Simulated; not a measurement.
# The first electron to leave Ba⁺

Aim: remove one electron from each of the outer sub-shells of Ba⁺ ([Xe] 6s1) in turn, let the ion relax, and find the cheapest removal. The parent's configuration is the lowest that an earlier search found at this level.

The numbers are computed with a radial shooting solver on a logarithmic mesh, Libxc functionals (Dirac Kohn-Sham, PBE, spin-unpolarised, spherical densities, finite nucleus), except any that are marked as measured or tabulated.

3 further runs of the same task are left out: 3 set aside as unsound or not needed.

**Measured values to compare with.**

From NIST: ionisation energy of Ba⁺ 10.0038 eV.

The results are compared with them further down.

## (1) The system

| Property | Result |
| --- | --- |
| element | barium (Z = 56) |
| charge | +1 |
| electrons | 55 |
| configuration | [Xe] 6s1 |
| nuclear rms radius | 4.8378 fm |

In the logs a row gives level, spin channel, occupation and eigenvalue; Etot, Ekin, Encl (electron-nucleus), Eh (Hartree) and Exc are energies, all in hartree; err is the last residual, it the number of iterations.

A shell typed twice in an input gives the lower j, then the higher j.

## (2) The parent, Ba⁺

The parent was computed earlier with the same settings: E = -8138.794542 hartree. Its outer levels (eV):

| level | occupation | energy (eV) |
| --- | --- | --- |
| 4p1/2 | 2 | -197.26 |
| 4p3/2 | 4 | -181.88 |
| 4d3/2 | 4 | -96.845 |
| 4d5/2 | 6 | -94.231 |
| 5s1/2 | 2 | -39.293 |
| 5p1/2 | 2 | -25.797 |
| 5p3/2 | 4 | -23.711 |
| 6s1/2 | 1 | -7.582 |

## (3) Remove 6s1/2: [Xe]

Input:

```text
Z 56
configuration [Xe]
relativity Dirac
functional pbe,pbe
spin unpolarised
j_filling energy
nucleus finite rms 4.8378 fm
c 137.035999084
```

Standard output:

```text
1s1/2   1   2.0000       -1368.49408891
2s1/2   1   2.0000        -216.61183503
2p1/2   1   2.0000        -204.07509781
2p3/2   1   4.0000        -190.04672541
3s1/2   1   2.0000         -46.08774330
3p1/2   1   2.0000         -40.82481343
3p3/2   1   4.0000         -38.11318056
3d3/2   1   4.0000         -28.87863835
3d5/2   1   6.0000         -28.30062377
4s1/2   1   2.0000          -9.41115444
4p1/2   1   2.0000          -7.49774760
4p3/2   1   4.0000          -6.93251984
4d3/2   1   4.0000          -3.80720657
4d5/2   1   6.0000          -3.71110461
5s1/2   1   2.0000          -1.68792966
5p1/2   1   2.0000          -1.18926757
5p3/2   1   4.0000          -1.11143481
Etot -8138.42785534637
Ekin 8687.177417033414
Encl -19767.25180093795
Eh 3139.5648889990734
Exc -197.91836044090854
err 2.8348175289842147e-09
it 14
```

E − E(parent) = 9.978 eV.

## (4) Remove 5p3/2: [Kr] 4d10 5s2 5p(1/2: 2, 3/2: 3) 6s1

Settings, as their differences from step 3:

```diff
@@ -1,3 +1,3 @@
 Z 56
-configuration [Xe]
+configuration [Kr] 4d10 5s2 5p2 5p3 6s1
 relativity Dirac
```

Standard output:

```text
1s1/2   1   2.0000       -1368.70101374
2s1/2   1   2.0000        -216.81536549
2p1/2   1   2.0000        -204.27931826
2p3/2   1   4.0000        -190.25072922
3s1/2   1   2.0000         -46.28846934
3p1/2   1   2.0000         -41.02570852
3p3/2   1   4.0000         -38.31391958
3d3/2   1   4.0000         -29.07961120
3d5/2   1   6.0000         -28.50154650
4s1/2   1   2.0000          -9.60674092
4p1/2   1   2.0000          -7.69305530
4p3/2   1   4.0000          -7.12746772
4d3/2   1   4.0000          -4.00080612
4d5/2   1   6.0000          -3.90451561
5s1/2   1   2.0000          -1.84469065
5p1/2   1   2.0000          -1.33273336
5p3/2   1   3.0000          -1.24992618
6s1/2   1   1.0000          -0.52128838
Etot -8137.73644405421
Ekin 8686.58963345571
Encl -19755.883682033007
Eh 3129.1982179705624
Exc -197.6406134474743
err 5.522033629521949e-09
it 14
```

E − E(parent) = 28.792 eV.

## (5) Remove 5p1/2: [Kr] 4d10 5s2 5p(1/2: 1, 3/2: 4) 6s1

Settings, as their differences from step 4:

```diff
@@ -1,3 +1,3 @@
 Z 56
-configuration [Kr] 4d10 5s2 5p2 5p3 6s1
+configuration [Kr] 4d10 5s2 5p1 5p4 6s1
 relativity Dirac
```

Standard output:

```text
1s1/2   1   2.0000       -1368.71783304
2s1/2   1   2.0000        -216.83011435
2p1/2   1   2.0000        -204.29416768
2p3/2   1   4.0000        -190.26550641
3s1/2   1   2.0000         -46.30275163
3p1/2   1   2.0000         -41.03999977
3p3/2   1   4.0000         -38.32818022
3d3/2   1   4.0000         -29.09386052
3d5/2   1   6.0000         -28.51578858
4s1/2   1   2.0000          -9.62042524
4p1/2   1   2.0000          -7.70665440
4p3/2   1   4.0000          -7.14100177
4d3/2   1   4.0000          -4.01394613
4d5/2   1   6.0000          -3.91761335
5s1/2   1   2.0000          -1.85233823
5p1/2   1   1.0000          -1.33938304
5p3/2   1   4.0000          -1.25621616
6s1/2   1   1.0000          -0.52255203
Etot -8137.65345686159
Ekin 8686.322701446403
Encl -19754.84630387024
Eh 3128.4953735175895
Exc -197.62522795534318
err 5.131441650402471e-09
it 14
```

E − E(parent) = 31.051 eV.

## (6) Remove 5s1/2: [Kr] 4d10 5s1 5p6 6s1

Settings, as their differences from step 5:

```diff
@@ -1,3 +1,3 @@
 Z 56
-configuration [Kr] 4d10 5s2 5p1 5p4 6s1
+configuration [Kr] 4d10 5s1 5p6 6s1
 relativity Dirac
```

Standard output:

```text
1s1/2   1   2.0000       -1368.75591264
2s1/2   1   2.0000        -216.86890939
2p1/2   1   2.0000        -204.33242847
2p3/2   1   4.0000        -190.30389028
3s1/2   1   2.0000         -46.34274178
3p1/2   1   2.0000         -41.07993785
3p3/2   1   4.0000         -38.36811522
3d3/2   1   4.0000         -29.13383908
3d5/2   1   6.0000         -28.55577605
4s1/2   1   2.0000          -9.65904045
4p1/2   1   2.0000          -7.74495565
4p3/2   1   4.0000          -7.17902712
4d3/2   1   4.0000          -4.05069360
4d5/2   1   6.0000          -3.95421146
5s1/2   1   1.0000          -1.87211785
5p1/2   1   2.0000          -1.35641648
5p3/2   1   4.0000          -1.27226579
6s1/2   1   1.0000          -0.52542908
Etot -8137.139122719294
Ekin 8685.725917549833
Encl -19751.869582162675
Eh 3126.5810736899903
Exc -197.57653179644262
err 3.4303575855061973e-09
it 14
```

E − E(parent) = 45.046 eV.

## (7) Summary of results

| case | final configuration | Δ-SCF (eV) | −ε of the level emptied (eV) |
| --- | --- | --- | --- |
| remove 6s1/2 | [Xe] | 9.978 | 7.582 |
| remove 5p3/2 | [Kr] 4d10 5s2 5p(1/2: 2, 3/2: 3) 6s1 | 28.792 | 23.711 |
| remove 5p1/2 | [Kr] 4d10 5s2 5p(1/2: 1, 3/2: 4) 6s1 | 31.051 | 25.797 |
| remove 5s1/2 | [Kr] 4d10 5s1 5p6 6s1 | 45.046 | 39.293 |

What this shows: The 6s1/2 electron leaves first, at 9.978 eV; the next cheapest, 5p3/2, costs 28.792 eV. 6s1/2 is also the highest occupied level of the parent. NIST lists 10.004 eV (measured), between the same two configurations. Spin polarisation and multiplet splitting are left out, so open shells lie too high by an amount that depends on their filling.

Cost: 5 timed runs behind this needed 0.09 to 0.12 s of wall time each (median 0.11 s), on one thread (processor not recorded).
